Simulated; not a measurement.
# BeCl: from a guess to a relaxed structure, part 2 of 2

The task: take a trial cell of BeCl to zero force and stress.

DFT PBE, scalar-relativistic, plane waves, PAW. Earlier steps stand in the parts before.

## 4. Another rough relaxation

The end of the coarse run is made exact in the group found at a tolerance of 0.06 Å and reduced to its primitive cell, now 2 atoms.

input.yaml reads:

```yaml
crystal:
  lattice:
    - [3.1982254568, 0.0, 0.0]
    - [0.0, 3.1982254568, 0.0]
    - [0.0, 0.0, 3.0196999366]
  atoms:
    - { symbol: Be, position: [0.5, 0.5, 0.0] }
    - { symbol: Cl, position: [0.0, 0.0, 0.0] }
basis:
  ecutwfc: 420
kpoints:
  mp_grid: { grid: [6, 6, 6] }
hamiltonian:
  xc: pbe
scf:
  occupations: { method: gaussian, width: 0.1 }
  lower_state_search: "off"
output:
  forces: true
  stress: true
  eigenvalues: true
relax:
  adjacent_minimum: "off"
  f_tol: 0.04
  max_steps: 70
  cell: { stress_tol: 0.4 }
```

The run is started by

```console
$ dft run input.yaml --threads 1 --pin off --max-ram 2560MiB --backend cpu --events-out ev --progress --plain --runs-dir out
```

Standard output, shortened:

```text
[...]
relax step   4: F+E_penalty+E_count = -1171.80166931 eV  Δ(F+E_penalty+E_count) = +1.161e-5 eV  max|allowed force component| = 1.233e-31 eV/Å  Δτ_max = 0.0000 Å  P = -0.114 GPa  Ω = 30.698 Å³  stress off target by 1.35e-1 GPa  SCF on the basis re-selected at this cell (its energy is not [...]
SCF converged after 3 iterations
Free energy (F): -1171.801669 eV
[...]
E sigma→0 (E₀):  -1171.798711 eV
Entropy (-TS):   -0.005918 eV (-2.959 meV/atom)
Fermi energy:    7.381832 eV
[...]
--- Forces (eV/Å), atoms counted from 1 ---
  atom   1  Be     0.00000000    -0.00000000     0.00000000
  atom   2  Cl     0.00000000     0.00000000     0.00000000
[...]
--- Stress (GPa, compression-positive) ---
       -0.134511       0.000000       0.000000
        0.000000      -0.134511       0.000000
        0.000000       0.000000      -0.072762
  P = ⅓ Tr σ = -0.1139 GPa (-1.139 kbar)
--- Band table (eV; the first three rows and the last of 40) ---
  k-point 0: bands = ["-11.8526", "1.3260", "1.3260", "3.0418", "5.9115", "11.1181", "12.5817", "14.6597", "15.6045"]
[...]
--- Relaxed structure (3 steps of the walk, 3 accepted, 1 SCFs on fresh bases) ---
  F+E_penalty+E_count = -1171.80166931 eV   max|allowed force component| = 1.233e-31 eV/Å   (the final SCF, on the basis selected at the relaxed cell)
  cell:  # Å, volume = 30.6979 Å³
    - [3.1757079015553837, -2.9447392158892834e-34, 0.0]
    - [-2.9447392158892834e-34, 3.1757079015553837, 0.0]
    - [0.0, 0.0, 3.0438781689754295]
  atoms:
    - { symbol: Be, position: [0.5, 0.5, 0.0] }
    - { symbol: Cl, position: [1.293761234404809e-36, -2.3522931534632893e-37, 0.0] }
```

Wall time 3.8 s (1 thread of Arm Neoverse V1, shared host); peak memory 0.28 GiB.

## 5. Full relaxation

The end of the coarse run is made exact in the group found at a tolerance of 0.06 Å and reduced to its primitive cell.

input.yaml reads:

```yaml
crystal:
  lattice:
    - [3.1757079016, 0.0, 0.0]
    - [0.0, 3.1757079016, 0.0]
    - [0.0, 0.0, 3.043878169]
  atoms:
    - { symbol: Be, position: [0.5, 0.5, 0.0] }
    - { symbol: Cl, position: [0.0, 0.0, 0.0] }
basis:
  ecutwfc: 420
kpoints:
  mp_grid: { grid: [18, 18, 18] }
hamiltonian:
  xc: pbe
scf:
  occupations: { method: gaussian, width: 0.1 }
output:
  forces: true
  stress: true
  eigenvalues: true
relax:
  adjacent_minimum: "off"
  f_tol: 0.01
  max_steps: 80
  cell: { stress_tol: 0.05 }
```

The run is started by

```console
$ dft run input.yaml --threads 1 --pin off --max-ram 2560MiB --backend cpu --events-out ev --progress --plain --runs-dir out
```

Standard output:

```text
Warning: RAYON_NUM_THREADS=1 ignored (pool sized by the plan → 1); use --threads N
[... 9 set-up lines as earlier in the session ...]
Crystal: 2 atoms, lattice volume = 30.698 Å³
Basis set: ecut = 420 eV, 603 PW (Γ), exchange–correlation on 48×48×48 points (8 copies of the dense FFT grid, shifted against one another)
Bands: 9, of which v1, the nominal top of the filled ones, is band 5 counted from 1 (4 counted from 0)
[... 1 set-up line as earlier in the session ...]
Space group: P4/mmm (ITA 123), of the structure as read, at distance tolerance 3.1e-5 Å
k-points: 550 of 5832
[... 8 set-up lines as earlier in the session ...]
SCF iter   1: F=—  HF=-1171.813287 eV  |F-HF|=—  |Δ(HF+E_count)|=         —  Δρ=8.18e-3  dr2=3.48e-2  ethr=1.77e-3  ⟨swp⟩=7.2  Hψ=38328  notcnv=0
preconditioner: auto → none  [metal: Δε(μ)=0.012 eV  Ē_g=13.613 eV  σ=0.100 eV  W_gap=0.07  n_scr=6 (ndim 8)  ℏωp=20.1 eV  f_vac=0.000  D(μ)=0.64/eV (n_scr^D=0)  sad-step TF]
SCF iter   2: F=—  HF=-1171.804418 eV  |F-HF|=—  |Δ(HF+E_count)|=   8.87e-3  Δρ=4.05e-3  dr2=9.05e-3  ethr=3.87e-4  ⟨swp⟩=1.0  Hψ=9350  notcnv=0
SCF iter   3: F=—  HF=-1171.802041 eV  |F-HF|=—  |Δ(HF+E_count)|=   2.38e-3  Δρ=4.34e-4  dr2=6.76e-5  ethr=1.01e-4  ⟨swp⟩=2.3  Hψ=6289  notcnv=0  defer=3
SCF iter   4: F=—  HF=-1171.802001 eV  |F-HF|=—  |Δ(HF+E_count)|=   3.92e-5  Δρ=4.95e-5  dr2=5.54e-7  ethr=7.51e-7  ⟨swp⟩=2.4  Hψ=6867  notcnv=0  defer=7
iter 5 did not close the SCF: its close was put off for the readings that it lacked (scf_convergence_deferred on its scf_iter line)
SCF iter   5: F=-1171.802002 eV  HF=-1171.802002 eV  |F-HF|=5.02e-8  |Δ(HF+E_count)|=   2.30e-7  Δρ=1.22e-5  dr2=2.50e-8  ethr=6.16e-9  ⟨swp⟩=2.5  Hψ=7337  notcnv=0  defer=8
SCF iter   6: F=-1171.802002 eV  HF=-1171.802002 eV  |F-HF|=2.41e-10  |Δ(HF+E_count)|=   5.91e-8  Δρ=1.02e-6  dr2=2.91e-10  ethr=2.78e-10  ⟨swp⟩=3.3  Hψ=18963  notcnv=0
SCF 1 converged in 6 iterations: F = -1171.802002 eV  dr2 = 2.91e-10
relax step   1: F+E_penalty+E_count = -1171.80200175 eV  Δ(F+E_penalty+E_count) = +0.000e0 eV  max|allowed force component| = 1.972e-30 eV/Å  Δτ_max = 0.0000 Å  P = -0.442 GPa  Ω = 30.698 Å³  (6 SCF iters, dr2 threshold 1.00e-7 eV, accepted)
Crystal: 2 atoms, lattice volume = 30.561 Å³
[... 2 set-up lines as earlier in the session ...]
iter 1 solved again at ethr=2.41e-7 eV; its pass at ethr=3.10e-3 eV (dr2=2.17e-5 eV) is discarded
SCF iter   1: F=—  HF=-1171.802332 eV  |F-HF|=—  |Δ(HF+E_count)|=         —  Δρ=1.90e-4  dr2=2.03e-5  ethr=2.41e-7  ⟨swp⟩=2.4  Hψ=39302  notcnv=0
preconditioner: auto → none  [metal: Δε(μ)=0.020 eV  Ē_g=13.740 eV  σ=0.100 eV  W_gap=0.11  n_scr=6 (ndim 8)  ℏωp=20.2 eV  f_vac=0.000  D(μ)=0.66/eV (n_scr^D=0)]
SCF iter   2: F=—  HF=-1171.802285 eV  |F-HF|=—  |Δ(HF+E_count)|=   4.67e-5  Δρ=7.65e-5  dr2=2.03e-6  ethr=2.25e-7  ⟨swp⟩=2.3  Hψ=6661  notcnv=0
SCF iter   3: F=—  HF=-1171.802285 eV  |F-HF|=—  |Δ(HF+E_count)|=   3.25e-7  Δρ=2.48e-5  dr2=2.28e-7  ethr=2.26e-8  ⟨swp⟩=2.0  Hψ=7399  notcnv=0
SCF iter   4: F=-1171.802285 eV  HF=-1171.802285 eV  |F-HF|=2.80e-9  |Δ(HF+E_count)|=   7.04e-9  Δρ=4.54e-6  dr2=4.66e-9  ethr=2.22e-9  ⟨swp⟩=5.0  Hψ=22672  notcnv=0
SCF 2 converged in 4 iterations: F = -1171.802285 eV  dr2 = 4.66e-9
relax step   2: F+E_penalty+E_count = -1171.80228514 eV  Δ(F+E_penalty+E_count) = -2.834e-4 eV  max|allowed force component| = 1.972e-31 eV/Å  Δτ_max = 0.0000 Å  P = -0.237 GPa  Ω = 30.561 Å³  energy of the carried Pulay correction = +9.949e-6 eV  (4 SCF iters, dr2 threshold 2.00e-7 eV, accepted)
Crystal: 2 atoms, lattice volume = 30.439 Å³
iter 1 solved again at ethr=4.30e-7 eV; its pass at ethr=3.10e-3 eV (dr2=3.87e-5 eV) is discarded
SCF iter   1: F=—  HF=-1171.802501 eV  |F-HF|=—  |Δ(HF+E_count)|=         —  Δρ=3.44e-4  dr2=5.04e-5  ethr=4.30e-7  ⟨swp⟩=2.3  Hψ=39789  notcnv=0
preconditioner: auto → none  [metal: Δε(μ)=0.010 eV  Ē_g=13.773 eV  σ=0.100 eV  W_gap=0.06  n_scr=6 (ndim 8)  ℏωp=20.2 eV  f_vac=0.000  D(μ)=0.64/eV (n_scr^D=0)]
SCF iter   2: F=—  HF=-1171.802443 eV  |F-HF|=—  |Δ(HF+E_count)|=   5.78e-5  Δρ=1.23e-4  dr2=4.37e-6  ethr=4.30e-7  ⟨swp⟩=2.3  Hψ=7028  notcnv=0
SCF iter   3: F=—  HF=-1171.802442 eV  |F-HF|=—  |Δ(HF+E_count)|=   1.17e-6  Δρ=3.70e-5  dr2=3.63e-7  ethr=4.86e-8  ⟨swp⟩=2.4  Hψ=7453  notcnv=0
SCF iter   4: F=-1171.802442 eV  HF=-1171.802442 eV  |F-HF|=6.13e-9  |Δ(HF+E_count)|=   3.27e-8  Δρ=8.50e-6  dr2=1.44e-8  ethr=2.22e-9  ⟨swp⟩=5.0  Hψ=24360  notcnv=0
SCF 3 converged in 4 iterations: F = -1171.802442 eV  dr2 = 1.44e-8
relax step   3: F+E_penalty+E_count = -1171.80244188 eV  Δ(F+E_penalty+E_count) = -1.567e-4 eV  max|allowed force component| = 1.972e-31 eV/Å  Δτ_max = 0.0000 Å  P = +0.013 GPa  Ω = 30.439 Å³  energy of the carried Pulay correction = +1.843e-5 eV  (4 SCF iters, dr2 threshold 2.00e-7 eV, accepted)
Crystal: 2 atoms, lattice volume = 30.432 Å³
iter 1 solved again at ethr=5.82e-9 eV; its pass at ethr=3.10e-3 eV (dr2=5.24e-7 eV) is discarded
SCF iter   1: F=—  HF=-1171.802491 eV  |F-HF|=—  |Δ(HF+E_count)|=         —  Δρ=5.95e-5  dr2=1.05e-6  ethr=5.82e-9  ⟨swp⟩=3.3  Hψ=42202  notcnv=0
preconditioner: auto → none  [metal: Δε(μ)=0.016 eV  Ē_g=13.775 eV  σ=0.100 eV  W_gap=0.09  n_scr=6 (ndim 8)  ℏωp=20.2 eV  f_vac=0.000  D(μ)=0.64/eV (n_scr^D=0)]
SCF iter   2: F=—  HF=-1171.802452 eV  |F-HF|=—  |Δ(HF+E_count)|=   3.94e-5  Δρ=2.17e-5  dr2=1.19e-7  ethr=5.82e-9  ⟨swp⟩=2.4  Hψ=7238  notcnv=0
SCF iter   3: F=-1171.802452 eV  HF=-1171.802452 eV  |F-HF|=2.34e-9  |Δ(HF+E_count)|=   1.20e-8  Δρ=5.72e-6  dr2=9.49e-9  ethr=1.95e-10  ⟨swp⟩=5.1  Hψ=18218  notcnv=0
SCF 4 converged in 3 iterations: F = -1171.802452 eV  dr2 = 9.49e-9
relax step   4: F+E_penalty+E_count = -1171.80245197 eV  Δ(F+E_penalty+E_count) = -1.010e-5 eV  max|allowed force component| = 4.930e-32 eV/Å  Δτ_max = 0.0000 Å  P = +0.004 GPa  Ω = 30.432 Å³  energy of the carried Pulay correction = +1.904e-5 eV  (3 SCF iters, dr2 threshold 1.75e-8 eV, accepted)
[... 1 set-up line as earlier in the session ...]
iter 1 solved again at ethr=2.13e-6 eV; its pass at ethr=3.10e-3 eV (dr2=1.92e-4 eV) is discarded
SCF iter   1: F=—  HF=-1171.802471 eV  |F-HF|=—  |Δ(HF+E_count)|=         —  Δρ=8.30e-6  dr2=1.46e-8  ethr=2.13e-6  ⟨swp⟩=2.2  Hψ=49567  notcnv=0
eigensolver tolerance schedule: the retry pair's looser diagonalisation over-reported the residual by 13123.72 of it (diagonalisation noise at an unbounded share of the residual, at the tolerance the schedule requests for it); recorded, not acted on — ethr = c·dr2/N_el stays at c = 1.0e-1
preconditioner: auto → none  [metal: Δε(μ)=0.016 eV  Ē_g=13.774 eV  σ=0.100 eV  W_gap=0.09  n_scr=6 (ndim 8)  ℏωp=20.2 eV  f_vac=0.000  D(μ)=0.64/eV (n_scr^D=0)]
SCF iter   2: F=—  HF=-1171.802433 eV  |F-HF|=—  |Δ(HF+E_count)|=   3.78e-5  Δρ=2.94e-6  dr2=1.68e-9  ethr=1.62e-10  ⟨swp⟩=2.5  Hψ=8117  notcnv=0
SCF iter   3: F=—  HF=-1171.802433 eV  |F-HF|=—  |Δ(HF+E_count)|=   1.16e-9  Δρ=1.55e-6  dr2=3.21e-10  ethr=1.87e-11  ⟨swp⟩=2.1  Hψ=7008  notcnv=0
SCF iter   4: F=—  HF=-1171.802433 eV  |F-HF|=—  |Δ(HF+E_count)|=  6.58e-10  Δρ=4.17e-7  dr2=2.34e-11  ethr=3.57e-12  ⟨swp⟩=2.6  Hψ=7394  notcnv=0
SCF iter   5: F=-1171.802433 eV  HF=-1171.802433 eV  |F-HF|=4.55e-13  |Δ(HF+E_count)|=  3.27e-11  Δρ=1.37e-7  dr2=3.04e-12  ethr=1.00e-12  ⟨swp⟩=5.0  Hψ=16811  notcnv=0
SCF 5 converged in 5 iterations: F = -1171.802433 eV  dr2 = 3.04e-12
relax step   5: F+E_penalty+E_count = -1171.80243334 eV  Δ(F+E_penalty+E_count) = +1.863e-5 eV  max|allowed force component| = 4.930e-32 eV/Å  Δτ_max = 0.0000 Å  P = +0.003 GPa  Ω = 30.432 Å³  stress off target by 1.01e-2 GPa  SCF on the basis re-selected at this cell (its energy is not comparable with the rows above)  (5 SCF iters)
basis re-selected at this cell: Δ(F+E_penalty+E_count) = +1.863e-5 eV, ΔP = -0.001 GPa vs the last step (what re-selecting the basis moved, of the pressure what is left beyond the Pulay correction that the steps carried, after the strain that the cell walked since its last selection, with what the two solves' SCF thresholds leave and, on support functions, any second-order correction that the steps lacked; it is no measure of the basis error at this ecutwfc). This SCF's stress stands 1.01e-2 GPa from its target on what of the cell is left free (relax.cell.stress_tol is 5.00e-2 GPa) and its largest allowed force component is 4.93e-32 eV/Å (relax.f_tol is 1.00e-2 eV/Å): within both
SCF converged after 5 iterations
Free energy (F): -1171.802433 eV
Harris-Foulkes:  -1171.802433 eV  (|F-HF|=4.55e-13)
Internal energy: -1171.799234 eV  (E = F + TS)
E sigma→0 (E₀):  -1171.800834 eV
Entropy (-TS):   -0.003199 eV (-1.600 meV/atom)
Fermi energy:    7.491313 eV
--- Per-component energies (eV) ---
  E_band       = -10.956141
  E_kinetic    = 179.465938
  E_local      = -223.045038  (includes V_loc(G=0)·N_el)
  E_nonlocal   = 33.024620
  E_hartree    = 69.448201
  E_xc         = -125.433745
  E_vxc        = -141.111942  (∫ρ·V_xc dr)
  E_paw        = -718.663742  (= ΣΔE_a)
  E_vpaw       = 1.813799  (= ΣTr[D̂ρ^β])
  E_aug_tail   = 0.000090  (compensation charges beyond the density's cutoff)
  E_ewald      = -386.595558
  E_smearing   = -0.003199  (= −TS)
  E_closure    = -0.000000  (closes the sum)
  Σ components = -1171.802433   (vs F -1171.802433, Δ=0.00e0)
--- Forces (eV/Å), atoms counted from 1 ---
  atom   1  Be     0.00000000    -0.00000000     0.00000000
  atom   2  Cl     0.00000000    -0.00000000     0.00000000
  max |Σ_I F_I| component: 1.48e-31 eV/Å
--- Stress (GPa, compression-positive) ---
       -0.000051      -0.000000       0.000000
       -0.000000      -0.000051      -0.000000
        0.000000      -0.000000       0.010055
  P = ⅓ Tr σ = 0.0033 GPa (0.033 kbar)
--- Band table (eV; the first three rows and the last of 550) ---
  k-point 0: bands = ["-11.8167", "1.4037", "1.4037", "3.0973", "6.0597", "11.2034", "12.6431", "14.8147", "15.8010"]
  k-point 1: bands = ["-11.7972", "1.4172", "1.4172", "2.8979", "6.1542", "11.2348", "12.7585", "14.8074", "15.8154"]
  k-point 2: bands = ["-11.7401", "1.4564", "1.4564", "2.3907", "6.3822", "11.3271", "12.9237", "14.9565", "15.8566"]
  k-point 549: bands = ["-9.6910", "-0.9293", "-0.9293", "1.1012", "7.5099", "8.3434", "10.7880", "10.7880", "17.8430"]
--- Relaxed structure (4 steps of the walk, 4 accepted, 1 SCFs on fresh bases) ---
  F+E_penalty+E_count = -1171.80243334 eV   max|allowed force component| = 4.930e-32 eV/Å   (the final SCF, on the basis selected at the relaxed cell)
  cell:  # Å, volume = 30.4319 Å³
    - [3.164431174015303, -1.0132960661322924e-33, -1.758007632807833e-33]
    - [-1.0132960661322924e-33, 3.164431174015303, -2.7346785399232953e-33]
    - [-1.7786421027072172e-33, -2.6211567829369517e-33, 3.039049731803103]
  atoms:
    - { symbol: Be, position: [0.5, 0.5, -2.127096593506655e-35] }
    - { symbol: Cl, position: [-7.817608375398297e-36, 7.438572817803228e-35, 2.12709659350665e-35] }
```

Run time: 50 s. Hardware: 1 thread of Arm Neoverse V1, shared host; peak memory 0.46 GiB.

The steps of the relaxation:

```csv
step,E - E(step 1) (eV/cell),largest force component (eV/Å),pressure (GPa),volume (Å³)
1,0.0000,0.0000,-0.44,30.70
2,-0.0003,0.0000,-0.24,30.56
3,-0.0004,0.0000,0.01,30.44
4,-0.0005,0.0000,0.00,30.43
5,-0.0004,0.0000,0.00,30.43
```

Step 1 is the start. Step 5 repeats the geometry before it on a plane-wave basis chosen anew for that cell, so its energy need not be comparable with the rows above.

|  | before | after | change |
| --- | --- | --- | --- |
| a (Å) | 3.176 | 3.164 | -0.4 % |
| b (Å) | 3.176 | 3.164 | -0.4 % |
| c (Å) | 3.044 | 3.039 | -0.2 % |
| volume (Å³/atom) | 15.35 | 15.22 | -0.9 % |
| shortest distance (Å) | 2.246 | 2.238 | -0.4 % |
| space group (0.01 Å) | P4/mmm | P4/mmm | same |

Forces and stress were held to the start's 16 operations: a distortion of lower symmetry was not tested.

## 6. The same system, input altered

input.yaml reads:

```yaml
crystal:
  lattice:
    - [3.164431174, 0.0, 0.0]
    - [0.0, 3.164431174, 0.0]
    - [0.0, 0.0, 3.0390497318]
  atoms:
    - { symbol: Be, position: [0.5, 0.5, 0.0], spin: 2.0 }
    - { symbol: Cl, position: [0.0, 0.0, 0.0] }
basis:
  ecutwfc: 420
kpoints:
  mp_grid: { grid: [18, 18, 18] }
hamiltonian:
  xc: pbe
scf:
  occupations: { method: gaussian, width: 0.1 }
  max_iter: 60
output:
  forces: true
  eigenvalues: true
  stress: true
```

The run is started by

```console
$ dft run input.yaml --threads 1 --pin off --max-ram 2560MiB --backend cpu --events-out ev --progress --plain --runs-dir out
```

Standard output:

```text
Error: inconsistent input (magnetization.spin_polarized): false but per-atom `spin:`, `per_species`, `initial_magnetization`, `magnetic_field`, or `spin_locking` is set
```

Wall time 0.02 s (1 thread of Arm Neoverse V1, shared host); peak memory 0.03 GiB.

## 7. Why it ended so

The program refused the input before any cycle. The line that matters: «inconsistent input (magnetization.spin_polarized): false but per-atom `spin:`, `per_species`, `initial_magnetization`, `magnetic_field`, or `spin_locking` is set»

Starting moments are given, but spin polarisation is off.

Remedy: make the spin settings agree.

## 8. Summary of results

The summary covers parts 1 to 2. Changes of volume or cell count from the first structure of part 1.

```
                                                              quantity                                                                      value
                                symmetry at the end (tolerance 0.05 Å)                                               space group P4/mmm (No. 123)
                                                     conventional cell  a = 3.164 Å, b = 3.164 Å, c = 3.039 Å, α = 90.00°, β = 90.00°, γ = 90.00°
                                                                volume                                                              15.22 Å³/atom
energy over the elements (uncorrected; H, N, O, F and Cl as molecules)                                                              +0.20 eV/atom
                                                       gap on the mesh                                                               none (metal)
```

In words: The symmetry goes from space group P4/nmm (No. 129) to space group P4/mmm (No. 123), and the volume per atom shrinks by 19.5 % from the first guess. With a positive formation energy it can't be a ground state. No finished test with a distortion of lower symmetry is shown, so the end may be a saddle point. The final runs have no spin polarisation, so no magnetic state was tried and one may lie lower.
